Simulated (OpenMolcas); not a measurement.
# Pd⁴⁺ among point charges: CASSCF and CASPT2 levels and susceptibility

How does a field of 3 point charges split the states of Pd⁴⁺, and what χT follows?

The numbers are computed with OpenMolcas 26.06 (state-averaged CASSCF and CASPT2, spin-orbit coupling by RASSI with atomic mean-field integrals), except any that are marked as measured or tabulated.

**1. Starting point**

| Quantity | Value |
| --- | --- |
| Species | Pd⁴⁺ (palladium, Z = 46, 42 electrons) |
| Basis | ANO-RCC-VDZP [6s5p3d1f], 43 functions |
| Scalar Hamiltonian | DKH2, point nucleus |
| Inactive shells | 1s 2s 2p 3s 3p 3d 4s 4p |
| Active space | 6 electrons in 5 orbitals (4d) |
| Some configurations of this space | 4d⁶ |
| Orbitals | optimised for each spin and parity, averaged over all roots |

Outer shells as boxes (Hund's rule):

4d6
```
4d [↑↓][↑ ][↑ ][↑ ][↑ ]
```

The ion sits among 3 point charges of -2 e arranged as a planar triangle (D3h), 2.05 Å from the ion.

The work runs as a chain of OpenMolcas steps in one folder; each step below is one input file. Labels, J, g values, rates, χT and fits are worked out afterwards by a script from the matrices that RASSI stores.

**2. GATEWAY and SEWARD: basis and integrals**

Input file a.inp:

```
&GATEWAY
Coord
1

Pd 0.0 0.0 0.0
Basis=ANO-RCC-VDZP
Group=NoSym
NoMove
AngMom=0.0 0.0 0.0
AMFI
XField
3 Angstrom 0
2.050000 0.000000 0.000000 -2.000000
-1.025000 1.775352 0.000000 -2.000000
-1.025000 -1.775352 0.000000 -2.000000
&SEWARD
```

Started as:

```
OMP_NUM_THREADS=1 MOLCAS_MEM=1689 MOLCAS_PROJECT=a pymolcas a.inp > a.log
```

Log:

```text
Basis set label: PD.ANO-RCC...6S5P3D1F.

      Electronic valence basis set:
      ------------------
      Associated Effective Charge  46.000000 au
      Associated Actual Charge     46.000000 au
      Nuclear Model: Point charge

      Shell  nPrim  nBasis  Cartesian Spherical Contaminant
         s      21       6        X
         p      18       5        X
         d      13       3                 X
         f       6       1                 X
                  Relativistic Douglas-Kroll-Hess integrals:
                    - DKH order of Hamiltonian: 2
                    - DKH order of Properties : 0
                  Atomic mean-field integrals
```

**3. Reference wave functions, quintets, 5 roots**

Input file a.inp:

```
&RASSCF
FileOrb=start.orb
Symmetry=1
Spin=5
nActEl=6 0 0
Inactive=18
Ras2=5
CIRoot=5 5 1
SDav=5
CIMx=300
Iter=120 100
PrWF=0.3
OrbListing=Nothing
MaxOrb=0
>>> COPY $Project.JobIph JOB001
```

start.orb holds the contracted functions of the basis, ordered by shell, or the orbitals of the step before.

Log (excerpt; [...] marks lines left out):

```text
[...]
      Number of active orbitals                  5
[...]
      Spin quantum number                      2.0
[...]
      Active orbitals                            5
[...]
      Number of CSFs                             5
      Number of root(s) required                 5
[...]
      Convergence after  7 iterations
[...]
      Natural orbitals and occupation numbers for root  1
      sym 1:   1.000000   1.000000   2.000000   1.000000   1.000000
      Natural orbitals and occupation numbers for root  2
      sym 1:   1.000000   1.000000   2.000000   1.000000   1.000000
      Natural orbitals and occupation numbers for root  3
      sym 1:   1.000000   2.000000   1.000000   1.000000   1.000000
::    RASSCF root number  1 Total energy:  -5044.39365283
::    RASSCF root number  2 Total energy:  -5044.38504927
::    RASSCF root number  3 Total energy:  -5044.38504927
::    RASSCF root number  4 Total energy:  -5044.34191540
::    RASSCF root number  5 Total energy:  -5044.34191540
```

**4. CASSCF: triplets, 45 roots**

Input file a.inp:

```
&RASSCF
FileOrb=start.orb
Symmetry=1
Spin=3
nActEl=6 0 0
Inactive=18
Ras2=5
CIRoot=45 45 1
SDav=45
CIMx=300
Iter=120 100
PrWF=0.3
OrbListing=Nothing
MaxOrb=0
>>> COPY $Project.JobIph JOB002
```

Log (excerpt; [...] marks lines left out):

```text
[...]
      Number of active orbitals                  5
[...]
      Spin quantum number                      1.0
[...]
      Active orbitals                            5
[...]
      Number of CSFs                            45
      Number of root(s) required                45
[...]
      Convergence after  7 iterations
[...]
      Natural orbitals and occupation numbers for root  1
      sym 1:   0.813858   1.343479   1.343479   0.813858   1.685325
      Natural orbitals and occupation numbers for root  2
      sym 1:   0.814082   1.342528   1.342528   0.814082   1.686780
      Natural orbitals and occupation numbers for root  3
      sym 1:   0.268208   1.809506   1.809735   1.100767   1.011785
::    RASSCF root number  1 Total energy:  -5044.29491007
::    RASSCF root number  2 Total energy:  -5044.29489310
::    RASSCF root number  3 Total energy:  -5044.29372526
[...]
::    RASSCF root number 27 Total energy:  -5044.23442552
::    RASSCF root number 28 Total energy:  -5044.23442552
::    RASSCF root number 29 Total energy:  -5044.23050080
::    RASSCF root number 30 Total energy:  -5044.23050080
```

**5. CASSCF: singlets, 50 roots**

Input file a.inp:

```
&RASSCF
FileOrb=start.orb
Symmetry=1
Spin=1
nActEl=6 0 0
Inactive=18
Ras2=5
CIRoot=50 50 1
SDav=50
CIMx=300
Iter=120 100
PrWF=0.3
OrbListing=Nothing
MaxOrb=0
>>> COPY $Project.JobIph JOB003
```

Log (excerpt; [...] marks lines left out):

```text
[...]
      Number of active orbitals                  5
[...]
      Spin quantum number                      0.0
[...]
      Active orbitals                            5
[...]
      Number of CSFs                            50
      Number of root(s) required                50
[...]
      Convergence after  7 iterations
[...]
      Natural orbitals and occupation numbers for root  1
      sym 1:   1.999993   1.000007   1.000007   0.999996   0.999996
      Natural orbitals and occupation numbers for root  2
      sym 1:   2.000000   1.000000   1.000000   1.000000   1.000000
      Natural orbitals and occupation numbers for root  3
      sym 1:   1.504010   1.423555   1.423555   0.824440   0.824440
::    RASSCF root number  1 Total energy:  -5044.24969211
::    RASSCF root number  2 Total energy:  -5044.24969191
::    RASSCF root number  3 Total energy:  -5044.24189341
[...]
::    RASSCF root number 27 Total energy:  -5044.18353004
::    RASSCF root number 28 Total energy:  -5044.18231490
::    RASSCF root number 29 Total energy:  -5044.18231490
::    RASSCF root number 30 Total energy:  -5044.15204916
```

**6. State interaction with spin-orbit coupling**

Input file a.inp:

```
&RASSI
NrOfJobIphs=3 5 45 50
1 2 3 4 5
1 2 3 4 5 6 7 8 9 10 11 12 13 14 15 16 17 18 19 20 21 22 23 24 25 26 27
28 29 30 31 32 33 34 35 36 37 38 39 40 41 42 43 44 45
1 2 3 4 5 6 7 8 9 10 11 12 13 14 15 16 17 18 19 20 21 22 23 24 25 26 27
28 29 30 31 32 33 34 35 36 37 38 39 40 41 42 43 44 45 46 47 48 49 50
IphNames
JOB001
JOB002
JOB003
EJob
SpinOrbit
DIPRint=1.0
SOCoupling=1000.0
Subsets=2
Property=9
'ANGMOM' 1 'ANGMOM' 2 'ANGMOM' 3 'MLTPL  1' 1 'MLTPL  1' 2 'MLTPL  1' 3
'AMFI' 1 'AMFI' 2 'AMFI' 3
SOProperty=3
'ANGMOM' 1 'ANGMOM' 2 'ANGMOM' 3
```

Log (excerpt; [...] marks lines left out):

```text
SPIN-FREE ENERGIES:
  (Shifted by EMIN (a.u.) =      -5044.3936528345)
 SF State       Relative EMIN(au)   Rel lowest level(eV)    D:o, cm**(-1)      L_eff
     1             0.0000000000        0.0000000000              0.0000         2.0
     2             0.0086035688        0.2341150329           1888.2651         2.0
     3             0.0086035688        0.2341150329           1888.2651         2.0
     4             0.0517374338        1.4078472947          11355.0542         2.0
     5             0.0517374350        1.4078473270          11355.0545         2.0
     6             0.0987427647        2.6869275104          21671.5319         4.6
     7             0.0987597370        2.6873893481          21675.2569         4.6
     8             0.0999275739        2.7191678112          21931.5675         4.2
     9             0.0999275749        2.7191678374          21931.5677         4.2
    10             0.1038294227        2.8253425256          22787.9243         4.8
[...]
Eigenvalues of complex Hamiltonian:
   -----------------------------------
  (Shifted by EMIN (a.u.) =      -5044.3936528345)
 SO State       Relative EMIN(au)   Rel lowest level(eV)    D:o, cm**(-1)     J-value
     1            -0.0077710909        0.0000000000              0.0000         3.9
     2            -0.0071636781        0.0165285459            133.3117         3.7
     3            -0.0071636781        0.0165285447            133.3117         3.7
     4            -0.0051497516        0.0713302757            575.3175         3.2
     5            -0.0051497516        0.0713302757            575.3175         3.2
     6             0.0017282353        0.2584898344           2084.8611         2.4
     7             0.0017282458        0.2584901207           2084.8634         2.4
     8             0.0066148559        0.3914615553           3157.3504         2.0
     9             0.0066148559        0.3914615551           3157.3504         2.0
    10             0.0082266916        0.4353218395           3511.1074         2.6
    11             0.0082266916        0.4353218403           3511.1074         2.6
[...]
```

Time for these steps: 17 s (1 thread of AMD EPYC 9R45 (Zen 5), shared host).

Spin-free states, with their symmetry labels:

```csv
state,degeneracy,E (cm-1),free-ion L (%)
5A1,1,0,D (100)
5E,2,1888,D (100)
5E,2,11355,D (100)
3A1,1,21672,H (61)
3A2,1,21675,H (61)
3E,2,21932,H (41)
3E,2,22788,H (78)
3E,2,23087,H (100)
3E,2,24014,G (34)
3E,2,24964,H (49)
3A2,1,25032,F (47)
3E,2,25708,F (59)
3A2,1,27026,P (50)
3E,2,27806,P (69)
3A1,1,28446,G (81)
3A2,1,28827,F (97)
3A1,1,28846,F (97)
3A2,1,31524,F (43)
singlet,2,31596,I (100)
1A1,1,33307,G (79)
1E,2,33437,I (100)
3E,2,33583,F (36)
1E,2,33992,G (75)
triplet,2,34906,G (58)
```

With spin-orbit coupling:

```json
{"E (cm-1)": "0.0", "Degeneracy": "1", "Label": "A1", "2S+1": "5", "g": ""}
{"E (cm-1)": "133.3", "Degeneracy": "2", "Label": "E", "2S+1": "5", "g": "0.00 0.00 3.70"}
{"E (cm-1)": "575.3", "Degeneracy": "2", "Label": "E", "2S+1": "5", "g": "0.00 0.00 7.40"}
{"E (cm-1)": "2085", "Degeneracy": "2", "Label": "", "2S+1": "5", "g": "0.00 0.00 9.95"}
{"E (cm-1)": "3157", "Degeneracy": "2", "Label": "E", "2S+1": "5", "g": "0.00 0.00 6.54"}
{"E (cm-1)": "3511", "Degeneracy": "2", "Label": "E", "2S+1": "5", "g": "0.00 0.00 2.95"}
{"E (cm-1)": "3633", "Degeneracy": "1", "Label": "A2", "2S+1": "5", "g": ""}
{"E (cm-1)": "4505", "Degeneracy": "1", "Label": "A1", "2S+1": "5", "g": ""}
{"E (cm-1)": "4563", "Degeneracy": "2", "Label": "E", "2S+1": "5", "g": "0.00 0.00 5.30"}
{"E (cm-1)": "10467", "Degeneracy": "2", "Label": "E", "2S+1": "5", "g": "0.00 0.00 11.94"}
{"E (cm-1)": "11716", "Degeneracy": "1", "Label": "A1", "2S+1": "5", "g": ""}
{"E (cm-1)": "11716", "Degeneracy": "1", "Label": "A2", "2S+1": "5", "g": ""}
{"E (cm-1)": "12700", "Degeneracy": "2", "Label": "E", "2S+1": "5", "g": "0.00 0.00 4.03"}
{"E (cm-1)": "13564", "Degeneracy": "2", "Label": "E", "2S+1": "5", "g": "0.00 0.00 0.06"}
{"E (cm-1)": "14332", "Degeneracy": "1", "Label": "A1", "2S+1": "5", "g": ""}
{"E (cm-1)": "14376", "Degeneracy": "1", "Label": "A2", "2S+1": "5", "g": ""}
{"E (cm-1)": "20633", "Degeneracy": "2", "Label": "E", "2S+1": "3", "g": "0.00 0.00 2.91"}
{"E (cm-1)": "20676", "Degeneracy": "2", "Label": "E", "2S+1": "3", "g": "0.00 0.00 0.49"}
{"E (cm-1)": "21406", "Degeneracy": "1", "Label": "A2", "2S+1": "3", "g": ""}
{"E (cm-1)": "21411", "Degeneracy": "1", "Label": "A1", "2S+1": "3", "g": ""}
{"E (cm-1)": "21645", "Degeneracy": "1", "Label": "A1", "2S+1": "3", "g": ""}
{"E (cm-1)": "22208", "Degeneracy": "2", "Label": "E", "2S+1": "3", "g": "0.00 0.00 8.62"}
{"E (cm-1)": "22903", "Degeneracy": "2", "Label": "E", "2S+1": "3", "g": "0.00 0.00 11.11"}
{"E (cm-1)": "23313", "Degeneracy": "1", "Label": "A2", "2S+1": "3", "g": ""}
```

The table of states holds 24 of 64 computed; the rest, higher up, is left out. Labels of spin-orbit levels are those of the rotation subgroup (D3 for D3h). Principal g values are given for doublets only; a zero marks a field direction without first-order Zeeman splitting.

Powder χT (cm³ K/mol): 0.11 at 2 K, 0.27 at 5 K, 0.55 at 10 K, 1.09 at 20 K, 2.59 at 50 K, 3.85 at 100 K, 4.29 at 150 K, 4.50 at 200 K, 4.63 at 250 K, 4.72 at 300 K.

[end of part 1 of 2]
